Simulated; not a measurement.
# Sr3CuH2: a trial structure relaxed, part 2 of 2

The task: take a trial cell of Sr3CuH2 to zero force and stress.

DFT PBE, scalar-relativistic, plane waves, PAW. The steps go on from the part before.

### Step 4. Full relaxation

The end of the coarse run is made exact in the group found at a tolerance of 0.06 Å and reduced to its primitive cell.

input.yaml

```yaml
crystal:
  lattice:
    - [6.9384524519, 0.0, 0.0]
    - [-3.4692262259, 6.0088760863, 0.0]
    - [0.0, 0.0, 3.3795283208]
  atoms:
    - { symbol: Sr, position: [0.0, 0.5, 0.0] }
    - { symbol: Sr, position: [0.5, 0.5, 0.0] }
    - { symbol: Sr, position: [0.5, 0.0, 0.0] }
    - { symbol: Cu, position: [0.0, 0.0, 0.5] }
    - { symbol: H, position: [0.6666666667, 0.3333333333, 0.5] }
    - { symbol: H, position: [0.3333333333, 0.6666666667, 0.5] }
basis:
  ecutwfc: 420
kpoints:
  mp_grid: { grid: [6, 6, 12] }
hamiltonian:
  xc: pbe
scf:
  occupations: { method: gaussian, width: 0.1 }
output:
  forces: true
  stress: true
  eigenvalues: true
relax:
  adjacent_minimum: "off"
  f_tol: 0.01
  max_steps: 80
  cell: { stress_tol: 0.05 }
```

Launch:

```console
> dft run input.yaml --threads 1 --pin off --max-ram 2560MiB --backend cpu --events-out ev --progress --plain --runs-dir out
```

The log of the run:

```text
Warning: RAYON_NUM_THREADS=1 ignored (pool sized by the plan → 1); use --threads N
Engine: dft, aarch64-unknown-linux-gnu
Pseudopotentials: kind: paw
Pseudopotential: Sr, paw, valence charge 10, recommended cutoff 420 eV (normal), Sr.paw
Pseudopotential: Cu, paw, valence charge 19, recommended cutoff 420 eV (normal), Cu.paw
Pseudopotential: H, paw, valence charge 1, recommended cutoff 420 eV (normal), H.paw
Functional definition: PBE
  parameter kappa = 0.804
  parameter beta = 0.06672455060314922
  exchange = pbe_x(kappa = kappa, mu = beta*pi^2/3)
  correlation = pbe_c(beta = beta)
Crystal: 6 atoms, lattice volume = 140.900 Å³
Basis set: ecut = 420 eV, 2765 PW (Γ), exchange–correlation on 96×96×48 points (8 copies of the dense FFT grid, shifted against one another)
Bands: 32, of which v1, the nominal top of the filled ones, is band 26 counted from 1 (25 counted from 0)
Symmetry: 24 space group operations
Space group: P6/mmm (ITA 191), of the structure as read, at distance tolerance 5.2e-5 Å
k-points: 49 of 432
Non-local potential: Sr, projectors of the file, l = 0: 3, l = 1: 2, l = 2: 2
Non-local potential: Cu, projectors of the file, l = 0: 3, l = 1: 2, l = 2: 3, l = 3: 1
Non-local potential: H, projectors of the file, l = 0: 2, l = 1: 1
PAW form: soft (Blöchl's): semilocal exchange-correlation on the pseudo side does not see the compensation charge
PAW one-centre angular grid: Sr, 110 points (default); XC on 64 Gauss nodes
PAW one-centre angular grid: Cu, 590 points (default); XC on 64 Gauss nodes
PAW one-centre angular grid: H, 110 points (default); XC on 64 Gauss nodes
Initial density: superposition of atomic densities (neutral atoms: chi_scale 0, normalization atom), corrected by the library's trained network
Initial wavefunctions: pseudopotential atomic-orbital guess
Functional: x = pbe(κ = 0.804, μ = 0.2195149727645171), c = pbe(β = 0.06672455060314922)
SCF iter   1: F=—  HF=-17288.808025 eV  |F-HF|=—  |Δ(HF+E_count)|=         —  Δρ=4.74e-3  dr2=6.08e-2  ethr=1.77e-3  ⟨swp⟩=10.4  Hψ=8904  notcnv=0
preconditioner: auto → Kerker (q_TF=auto, 2.303 Å⁻¹)  [metal: Δε(μ)=0.022 eV  Ē_g=11.662 eV  σ=0.100 eV  W_gap=0.12  n_scr=32 (ndim 8)  ℏωp=19.0 eV  f_vac=0.000  D(μ)=5.39/eV (n_scr^D=44)]
SCF iter   2: F=—  HF=-17288.805199 eV  |F-HF|=—  |Δ(HF+E_count)|=   2.83e-3  Δρ=2.29e-3  dr2=1.96e-2  ethr=1.19e-4  ⟨swp⟩=1.5  Hψ=2058  notcnv=0  defer=2
SCF iter   3: F=—  HF=-17288.803127 eV  |F-HF|=—  |Δ(HF+E_count)|=   2.07e-3  Δρ=2.50e-3  dr2=6.88e-3  ethr=3.85e-5  ⟨swp⟩=2.0  Hψ=1820  notcnv=0  defer=4
SCF iter   4: F=—  HF=-17288.801907 eV  |F-HF|=—  |Δ(HF+E_count)|=   1.22e-3  Δρ=3.99e-4  dr2=2.78e-4  ethr=1.35e-5  ⟨swp⟩=2.0  Hψ=1793  notcnv=0  defer=2
SCF iter   5: F=—  HF=-17288.801956 eV  |F-HF|=—  |Δ(HF+E_count)|=   4.90e-5  Δρ=1.17e-4  dr2=3.87e-5  ethr=5.46e-7  ⟨swp⟩=2.5  Hψ=2390  notcnv=0  defer=2
SCF iter   6: F=—  HF=-17288.801957 eV  |F-HF|=—  |Δ(HF+E_count)|=   1.04e-6  Δρ=3.28e-5  dr2=3.90e-6  ethr=7.59e-8  ⟨swp⟩=2.6  Hψ=2345  notcnv=0  defer=2
SCF iter   7: F=—  HF=-17288.801957 eV  |F-HF|=—  |Δ(HF+E_count)|=   4.18e-7  Δρ=9.82e-6  dr2=4.93e-7  ethr=7.65e-9  ⟨swp⟩=2.0  Hψ=1934  notcnv=0  defer=2
SCF iter   8: F=—  HF=-17288.801957 eV  |F-HF|=—  |Δ(HF+E_count)|=   7.80e-8  Δρ=5.55e-6  dr2=1.01e-7  ethr=1.96e-10  ⟨swp⟩=11.1  Hψ=7636  notcnv=0
SCF iter   9: F=-17288.801957 eV  HF=-17288.801957 eV  |F-HF|=1.15e-8  |Δ(HF+E_count)|=   1.10e-8  Δρ=1.56e-6  dr2=1.08e-8  ethr=1.96e-10  ⟨swp⟩=4.4  Hψ=4576  notcnv=0
SCF 1 converged in 9 iterations: F = -17288.801957 eV  dr2 = 1.08e-8
relax step   1: F+E_penalty+E_count = -17288.80195681 eV  Δ(F+E_penalty+E_count) = +0.000e0 eV  max|allowed force component| = 3.494e-19 eV/Å  Δτ_max = 0.0000 Å  P = +0.398 GPa  Ω = 140.900 Å³  (9 SCF iters, dr2 threshold 1.00e-7 eV, accepted)
Crystal: 6 atoms, lattice volume = 142.964 Å³
Basis set: ecut = 420 eV, 2789 PW (Γ), exchange–correlation on 96×96×48 points (8 copies of the dense FFT grid, shifted against one another)
Initial density: handed on by an earlier stage of this run
Initial wavefunctions: those handed on with the density
iter 1 solved again at ethr=6.66e-5 eV; its pass at ethr=3.10e-3 eV (dr2=3.40e-2 eV) is discarded
SCF iter   1: F=—  HF=-17288.809884 eV  |F-HF|=—  |Δ(HF+E_count)|=         —  Δρ=4.62e-3  dr2=3.40e-2  ethr=6.66e-5  ⟨swp⟩=1.0  Hψ=8099  notcnv=0
preconditioner: auto → Kerker (q_TF=auto, 2.298 Å⁻¹)  [metal: Δε(μ)=0.008 eV  Ē_g=3.886 eV  σ=0.100 eV  W_gap=0.04  n_scr=32 (ndim 8)  ℏωp=13.5 eV  f_vac=0.000  D(μ)=6.05/eV (n_scr^D=56)]
SCF iter   2: F=—  HF=-17288.806154 eV  |F-HF|=—  |Δ(HF+E_count)|=   3.73e-3  Δρ=8.72e-4  dr2=3.02e-3  ethr=6.66e-5  ⟨swp⟩=2.0  Hψ=1817  notcnv=0
SCF iter   3: F=—  HF=-17288.805363 eV  |F-HF|=—  |Δ(HF+E_count)|=   7.91e-4  Δρ=7.66e-4  dr2=2.20e-3  ethr=5.92e-6  ⟨swp⟩=2.0  Hψ=1887  notcnv=0
SCF iter   4: F=—  HF=-17288.805027 eV  |F-HF|=—  |Δ(HF+E_count)|=   3.36e-4  Δρ=2.66e-4  dr2=1.08e-4  ethr=4.31e-6  ⟨swp⟩=2.0  Hψ=1940  notcnv=0
SCF iter   5: F=—  HF=-17288.805019 eV  |F-HF|=—  |Δ(HF+E_count)|=   7.82e-6  Δρ=1.03e-4  dr2=1.83e-5  ethr=2.12e-7  ⟨swp⟩=2.0  Hψ=1935  notcnv=0
SCF iter   6: F=—  HF=-17288.805020 eV  |F-HF|=—  |Δ(HF+E_count)|=   2.14e-7  Δρ=1.92e-5  dr2=6.44e-7  ethr=3.58e-8  ⟨swp⟩=2.0  Hψ=2011  notcnv=0
SCF iter   7: F=-17288.805020 eV  HF=-17288.805020 eV  |F-HF|=2.07e-8  |Δ(HF+E_count)|=   5.98e-8  Δρ=8.02e-6  dr2=8.67e-8  ethr=1.18e-9  ⟨swp⟩=7.0  Hψ=6998  notcnv=0
SCF 2 converged in 7 iterations: F = -17288.805020 eV  dr2 = 8.67e-8
relax step   2: F+E_penalty+E_count = -17288.80501956 eV  Δ(F+E_penalty+E_count) = -3.063e-3 eV  max|allowed force component| = 7.288e-19 eV/Å  Δτ_max = 0.0000 Å  P = +0.098 GPa  Ω = 142.964 Å³  energy of the carried Pulay correction = -4.421e-4 eV  (7 SCF iters, dr2 threshold 6.00e-7 eV, accepted)
Crystal: 6 atoms, lattice volume = 143.826 Å³
iter 1 solved again at ethr=1.29e-5 eV; its pass at ethr=3.10e-3 eV (dr2=6.57e-3 eV) is discarded
SCF iter   1: F=—  HF=-17288.806055 eV  |F-HF|=—  |Δ(HF+E_count)|=         —  Δρ=2.00e-3  dr2=6.81e-3  ethr=1.29e-5  ⟨swp⟩=2.3  Hψ=7487  notcnv=0
preconditioner: auto → Kerker (q_TF=auto, 2.295 Å⁻¹)  [metal: Δε(μ)=0.007 eV  Ē_g=3.828 eV  σ=0.100 eV  W_gap=0.04  n_scr=32 (ndim 8)  ℏωp=13.5 eV  f_vac=0.000  D(μ)=6.04/eV (n_scr^D=56)]
SCF iter   2: F=—  HF=-17288.805355 eV  |F-HF|=—  |Δ(HF+E_count)|=   7.01e-4  Δρ=3.40e-4  dr2=7.07e-4  ethr=1.29e-5  ⟨swp⟩=2.0  Hψ=1813  notcnv=0
SCF iter   3: F=—  HF=-17288.805197 eV  |F-HF|=—  |Δ(HF+E_count)|=   1.58e-4  Δρ=3.41e-4  dr2=4.54e-4  ethr=1.39e-6  ⟨swp⟩=2.0  Hψ=2172  notcnv=0
SCF iter   4: F=—  HF=-17288.805134 eV  |F-HF|=—  |Δ(HF+E_count)|=   6.28e-5  Δρ=9.79e-5  dr2=1.66e-5  ethr=8.89e-7  ⟨swp⟩=2.0  Hψ=1938  notcnv=0
SCF iter   5: F=—  HF=-17288.805115 eV  |F-HF|=—  |Δ(HF+E_count)|=   1.98e-5  Δρ=3.91e-5  dr2=2.47e-6  ethr=3.26e-8  ⟨swp⟩=2.0  Hψ=1952  notcnv=0
SCF iter   6: F=—  HF=-17288.805115 eV  |F-HF|=—  |Δ(HF+E_count)|=   1.67e-7  Δρ=7.81e-6  dr2=1.25e-7  ethr=4.85e-9  ⟨swp⟩=2.0  Hψ=2041  notcnv=0
SCF iter   7: F=-17288.805115 eV  HF=-17288.805115 eV  |F-HF|=2.87e-9  |Δ(HF+E_count)|=   5.33e-9  Δρ=1.67e-6  dr2=6.76e-9  ethr=1.25e-10  ⟨swp⟩=6.6  Hψ=6770  notcnv=0
SCF 3 converged in 7 iterations: F = -17288.805115 eV  dr2 = 6.76e-9
relax step   3: F+E_penalty+E_count = -17288.80511477 eV  Δ(F+E_penalty+E_count) = -9.522e-5 eV  max|allowed force component| = 4.427e-19 eV/Å  Δτ_max = 0.0000 Å  P = -0.028 GPa  Ω = 143.826 Å³  energy of the carried Pulay correction = -6.280e-4 eV  (7 SCF iters, dr2 threshold 6.37e-8 eV, accepted)
Crystal: 6 atoms, lattice volume = 143.636 Å³
iter 1 solved again at ethr=7.02e-7 eV; its pass at ethr=3.10e-3 eV (dr2=3.58e-4 eV) is discarded
SCF iter   1: F=—  HF=-17288.805268 eV  |F-HF|=—  |Δ(HF+E_count)|=         —  Δρ=4.56e-4  dr2=3.63e-4  ethr=7.02e-7  ⟨swp⟩=2.4  Hψ=7825  notcnv=0
preconditioner: auto → Kerker (q_TF=auto, 2.296 Å⁻¹)  [metal: Δε(μ)=0.007 eV  Ē_g=3.789 eV  σ=0.100 eV  W_gap=0.04  n_scr=32 (ndim 8)  ℏωp=13.5 eV  f_vac=0.000  D(μ)=6.03/eV (n_scr^D=56)]
SCF iter   2: F=—  HF=-17288.805230 eV  |F-HF|=—  |Δ(HF+E_count)|=   3.76e-5  Δρ=7.95e-5  dr2=4.03e-5  ethr=7.02e-7  ⟨swp⟩=2.0  Hψ=1821  notcnv=0
SCF iter   3: F=—  HF=-17288.805213 eV  |F-HF|=—  |Δ(HF+E_count)|=   1.69e-5  Δρ=8.57e-5  dr2=2.54e-5  ethr=7.90e-8  ⟨swp⟩=2.0  Hψ=2774  notcnv=0
SCF iter   4: F=—  HF=-17288.805203 eV  |F-HF|=—  |Δ(HF+E_count)|=   1.02e-5  Δρ=2.03e-5  dr2=8.31e-7  ethr=4.98e-8  ⟨swp⟩=2.0  Hψ=1933  notcnv=0
SCF iter   5: F=—  HF=-17288.805208 eV  |F-HF|=—  |Δ(HF+E_count)|=   4.44e-6  Δρ=6.76e-6  dr2=6.74e-8  ethr=1.63e-9  ⟨swp⟩=2.0  Hψ=1946  notcnv=0
SCF iter   6: F=-17288.805208 eV  HF=-17288.805208 eV  |F-HF|=1.86e-9  |Δ(HF+E_count)|=   1.56e-8  Δρ=1.53e-6  dr2=5.70e-9  ethr=1.75e-11  ⟨swp⟩=6.1  Hψ=6296  notcnv=0
SCF 4 converged in 6 iterations: F = -17288.805208 eV  dr2 = 5.70e-9
relax step   4: F+E_penalty+E_count = -17288.80520752 eV  Δ(F+E_penalty+E_count) = -9.274e-5 eV  max|allowed force component| = 5.060e-19 eV/Å  Δτ_max = 0.0000 Å  P = -0.000 GPa  Ω = 143.636 Å³  energy of the carried Pulay correction = -5.869e-4 eV  (6 SCF iters, dr2 threshold 8.92e-9 eV, accepted)
Initial wavefunctions: pseudopotential atomic-orbital guess (no wavefunctions were taken with the density)
iter 1 solved again at ethr=1.13e-6 eV; its pass at ethr=3.10e-3 eV (dr2=5.76e-4 eV) is discarded
SCF iter   1: F=—  HF=-17288.805302 eV  |F-HF|=—  |Δ(HF+E_count)|=         —  Δρ=1.88e-4  dr2=1.21e-6  ethr=1.13e-6  ⟨swp⟩=3.2  Hψ=13198  notcnv=0
eigensolver tolerance schedule: the retry pair's looser diagonalisation over-reported the residual by 476.27 of it (diagonalisation noise at 0.21 of the residual, at the tolerance the schedule requests for it); recorded, not acted on — ethr = c·dr2/N_el stays at c = 1.0e-1
preconditioner: auto → Kerker (q_TF=auto, 2.296 Å⁻¹)  [metal: Δε(μ)=0.007 eV  Ē_g=3.797 eV  σ=0.100 eV  W_gap=0.04  n_scr=32 (ndim 8)  ℏωp=13.5 eV  f_vac=0.000  D(μ)=6.03/eV (n_scr^D=56)]
SCF iter   2: F=—  HF=-17288.805669 eV  |F-HF|=—  |Δ(HF+E_count)|=   3.67e-4  Δρ=9.52e-5  dr2=3.32e-7  ethr=2.37e-9  ⟨swp⟩=2.8  Hψ=3125  notcnv=0
SCF iter   3: F=—  HF=-17288.805795 eV  |F-HF|=—  |Δ(HF+E_count)|=   1.26e-4  Δρ=8.39e-6  dr2=4.21e-8  ethr=6.51e-10  ⟨swp⟩=2.0  Hψ=2060  notcnv=0
SCF iter   4: F=—  HF=-17288.805796 eV  |F-HF|=—  |Δ(HF+E_count)|=   2.12e-7  Δρ=1.34e-6  dr2=7.23e-10  ethr=8.25e-11  ⟨swp⟩=2.0  Hψ=2717  notcnv=0
SCF iter   5: F=—  HF=-17288.805796 eV  |F-HF|=—  |Δ(HF+E_count)|=   1.43e-8  Δρ=4.14e-7  dr2=3.22e-10  ethr=1.42e-12  ⟨swp⟩=2.0  Hψ=2219  notcnv=0
SCF iter   6: F=—  HF=-17288.805796 eV  |F-HF|=—  |Δ(HF+E_count)|=  1.09e-11  Δρ=1.89e-7  dr2=7.09e-11  ethr=1.00e-12  ⟨swp⟩=2.0  Hψ=1620  notcnv=0
SCF iter   7: F=-17288.805796 eV  HF=-17288.805796 eV  |F-HF|=7.28e-12  |Δ(HF+E_count)|=  1.82e-11  Δρ=6.83e-8  dr2=1.12e-11  ethr=1.00e-12  ⟨swp⟩=6.1  Hψ=6371  notcnv=0
SCF 5 converged in 7 iterations: F = -17288.805796 eV  dr2 = 1.12e-11
relax step   5: F+E_penalty+E_count = -17288.80579552 eV  Δ(F+E_penalty+E_count) = -5.880e-4 eV  max|allowed force component| = 3.614e-19 eV/Å  Δτ_max = 0.0000 Å  P = +0.001 GPa  Ω = 143.636 Å³  stress off target by 2.12e-3 GPa  SCF on the basis re-selected at this cell (its energy is not comparable with the rows above)  (7 SCF iters)
basis re-selected at this cell: Δ(F+E_penalty+E_count) = -5.880e-4 eV, ΔP = +0.001 GPa vs the last step (what re-selecting the basis moved, of the pressure what is left beyond the Pulay correction that the steps carried, after the strain that the cell walked since its last selection, with what the two solves' SCF thresholds leave and, on support functions, any second-order correction that the steps lacked; it is no measure of the basis error at this ecutwfc). This SCF's stress stands 2.12e-3 GPa from its target on what of the cell is left free (relax.cell.stress_tol is 5.00e-2 GPa) and its largest allowed force component is 3.61e-19 eV/Å (relax.f_tol is 1.00e-2 eV/Å): within both
SCF converged after 7 iterations
Free energy (F): -17288.805796 eV
Harris-Foulkes:  -17288.805796 eV  (|F-HF|=7.28e-12)
Internal energy: -17288.775649 eV  (E = F + TS)
E sigma→0 (E₀):  -17288.790722 eV
Entropy (-TS):   -0.030147 eV (-5.024 meV/atom)
Fermi energy:    7.580633 eV
--- Per-component energies (eV) ---
  E_band       = -842.642238
  E_kinetic    = 1059.489992
  E_local      = -8187.918024  (includes V_loc(G=0)·N_el)
  E_nonlocal   = 1006.668833
  E_hartree    = 3243.756200
  E_xc         = -623.456601
  E_vxc        = -619.557028  (∫ρ·V_xc dr)
  E_paw        = -9755.359266  (= ΣΔE_a)
  E_vpaw       = -588.836742  (= ΣTr[D̂ρ^β])
  E_aug_tail   = -0.001818  (compensation charges beyond the density's cutoff)
  E_ewald      = -4031.954965
  E_smearing   = -0.030147  (= −TS)
  E_closure    = -0.000000  (closes the sum)
  Σ components = -17288.805796   (vs F -17288.805796, Δ=0.00e0)
--- Forces (eV/Å), atoms counted from 1 ---
  atom   1  Sr     0.00000000     0.00000000     0.00000000
  atom   2  Sr     0.00000000    -0.00000000     0.00000000
  atom   3  Sr     0.00000000     0.00000000     0.00000000
  atom   4  Cu     0.00000000     0.00000000     0.00000000
  atom   5  H     -0.00000000    -0.00000000    -0.00000000
  atom   6  H      0.00000000     0.00000000     0.00000000
  max |Σ_I F_I| component: 1.47e-29 eV/Å
--- Stress (GPa, compression-positive) ---
        0.000759       0.000000      -0.000000
        0.000000       0.000759      -0.000000
       -0.000000      -0.000000       0.002123
  P = ⅓ Tr σ = 0.0012 GPa (0.012 kbar)
--- Band table (eV; the first three rows and the last of 49) ---
  k-point 0: bands = ["-104.0158", "-61.4155", "-61.4155", "-61.3879", "-28.8449", "-28.7515", "-28.7515", "-11.5191", "-11.0097", "-11.0097", "-10.5228", "-10.5109", "-10.5109", "-10.5082", "-10.4121", "-10.4121", "1.3497", "3.6832", "4.3268", "5.6098", "5.6098", "5.7098", "5.9633", "5.9633", "7.1690", "7.1690", "7.9319", "8.1490", "8.1490", "8.7971", "8.7971", "10.5815"]
  k-point 1: bands = ["-104.0158", "-61.4155", "-61.4155", "-61.3880", "-28.8397", "-28.7466", "-28.7466", "-11.5073", "-11.0021", "-11.0021", "-10.5709", "-10.5174", "-10.5056", "-10.5056", "-10.4668", "-10.4668", "1.4659", "3.5802", "4.4179", "5.6338", "5.6338", "5.7273", "5.9431", "5.9431", "7.2990", "7.2990", "8.0112", "8.1073", "8.1073", "8.9292", "8.9292", "10.6415"]
  k-point 2: bands = ["-104.0158", "-61.4155", "-61.4155", "-61.3882", "-28.8254", "-28.7332", "-28.7332", "-11.4746", "-10.9815", "-10.9815", "-10.7378", "-10.6131", "-10.6131", "-10.5028", "-10.4913", "-10.4913", "1.7952", "3.3095", "4.6896", "5.6880", "5.6880", "5.7748", "5.8905", "5.8905", "7.6400", "7.6400", "7.9621", "7.9621", "8.1305", "9.3514", "9.3514", "10.8156"]
  k-point 48: bands = ["-104.0158", "-61.4154", "-61.4154", "-61.3890", "-28.7222", "-28.7222", "-28.6776", "-11.2703", "-11.2703", "-11.1730", "-10.9949", "-10.9949", "-10.7647", "-10.5770", "-10.5770", "-10.5735", "2.9816", "2.9816", "5.5687", "5.6422", "5.6422", "5.8095", "5.8095", "6.6836", "8.1648", "8.1648", "8.1760", "8.3765", "8.3765", "9.7988", "9.9221", "10.0026"]
--- Relaxed structure (4 steps of the walk, 4 accepted, 1 SCFs on fresh bases) ---
  F+E_penalty+E_count = -17288.80579552 eV   max|allowed force component| = 3.614e-19 eV/Å   (the final SCF, on the basis selected at the relaxed cell)
  cell:  # Å, volume = 143.6358 Å³
    - [6.971383498675097, -2.9004512382576498e-11, -2.4610232207044854e-34]
    - [-3.48569174931243, 6.037395209390776, -1.7347873509725468e-34]
    - [-1.1986963563157328e-34, -1.6677514522653676e-34, 3.4126688759243664]
  atoms:
    - { symbol: Sr, position: [-7.880849860772066e-70, 0.4999999999999999, 0.0] }
    - { symbol: Sr, position: [0.5, 0.49999999999999994, 1.0691058840368783e-50] }
    - { symbol: Sr, position: [0.5, 4.0389678347315804e-28, 5.345529420184391e-51] }
    - { symbol: Cu, position: [2.7972832649677865e-36, -5.5975212682559005e-36, 0.49999999999999994] }
    - { symbol: H, position: [0.6666666666666667, 0.33333333333333326, 0.49999999999999994] }
    - { symbol: H, position: [0.3333333333333333, 0.6666666666666666, 0.49999999999999994] }
```

Wall time 58 s (1 thread of Arm Neoverse V2, shared host); peak memory 0.48 GiB.

The steps of the relaxation:

```csv
step,energy from step 1 (eV/cell),largest force component (eV/Å),pressure (GPa),volume (Å³)
1,0.0000,0.0000,0.40,140.90
2,-0.0031,0.0000,0.10,142.96
3,-0.0032,0.0000,-0.03,143.83
4,-0.0033,0.0000,0.00,143.64
5,-0.0038,0.0000,0.00,143.64
```

Step 1 is the start. Step 5 repeats the geometry before it on a plane-wave basis chosen anew for that cell, so its energy need not be comparable with the rows above.

|  | before | after | change |
| --- | --- | --- | --- |
| a (Å) | 6.938 | 6.971 | +0.5 % |
| b (Å) | 6.938 | 6.971 | +0.5 % |
| c (Å) | 3.380 | 3.413 | +1.0 % |
| volume (Å³/atom) | 23.48 | 23.94 | +1.9 % |
| shortest distance (Å) | 2.621 | 2.638 | +0.7 % |
| space group (0.01 Å) | P6/mmm | P6/mmm | same |

The run keeps the 24 symmetry operations of the start, so it could not have lowered the symmetry.

### Step 5. Summary of results

This closing draws on all 2 parts. Changes of volume or cell count from the first structure of part 1.

| quantity | value |
| --- | --- |
| symmetry at the end (tolerance 0.05 Å) | space group P6/mmm (No. 191) |
| conventional cell | a = 6.971 Å, b = 6.971 Å, c = 3.413 Å, α = 90.00°, β = 90.00°, γ = 120.00° |
| volume | 23.94 Å³/atom |
| energy over the elements (uncorrected; H, N, O, F and Cl as molecules) | +0.13 eV/atom |
| gap on the mesh | none (metal) |

The space group P6/mmm (No. 191) is kept, and the volume per atom grows by 24.4 % from the first guess. With a positive formation energy it can't be a ground state. No finished test with a distortion of lower symmetry is shown, so the end may be a saddle point.
